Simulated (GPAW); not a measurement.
The system is K2CuBr2F2.

```
Br Cu K F
1.0
     5.02931    0.00000    0.00000
     0.00000    5.02931    0.00000
     0.00000    0.00000    6.63486
Br Cu K F
2 1 2 2
Direct
  0.50000 0.00000 0.00000
  0.00000 0.50000 0.00000
  0.00000 0.00000 0.00000
  0.50000 0.00000 0.50000
  0.00000 0.50000 0.50000
  0.50000 0.50000 0.50000
  0.00000 0.00000 0.50000
```

The cell comes from a database or a generator and needn't be the stable form of this composition.

Base run:

* Program: GPAW 26.7.0
* Functional: PBEsol
* Dispersion: D4
* Potentials or basis: PAW data sets generated in the run's folder for this functional
* Cutoff: 800 eV
* Basis: pw
* k mesh: 5 × 5 × 4
* Occupations: gaussian, width 0.05 eV
* Spin: no spin polarisation

Its results: band gap on the k mesh none (metal or under the smearing width); pressure -2.0 GPa.

Problem. The run is repeated on the same cell with these changes: dispersion from D4 to none; occupations from gaussian, width 0.05 eV to gaussian, width 0.02 eV. What comes out?

Solution. Band gap on the k mesh none (metal or under the smearing width); pressure -1.5 GPa.

Caveats: with this Cu data set, volumes or pressures lay over 1.5 % or 2 GPa off other programs in two to four cells of ten; an odd number of electrons without spin polarisation forces a metal; a magnetic or distorted state may lie lower; the run has no spin polarisation; semilocal functionals often make such compounds metallic where correlation or magnetic order opens a gap, which also shifts bond lengths; pairwise dispersion overbinds metals, which lowers pressure and volume (some runs).

Wall time of the runs with 7 atoms in the input: PBEsol+D4 single point, 8.8 min; PBEsol single point, 9.4 min. They ran on one thread of Intel Xeon Platinum 8259CL (Skylake/Cascade Lake). The times give a sense of scale, and aren't a controlled comparison. The hosts were shared, so the times are rough.
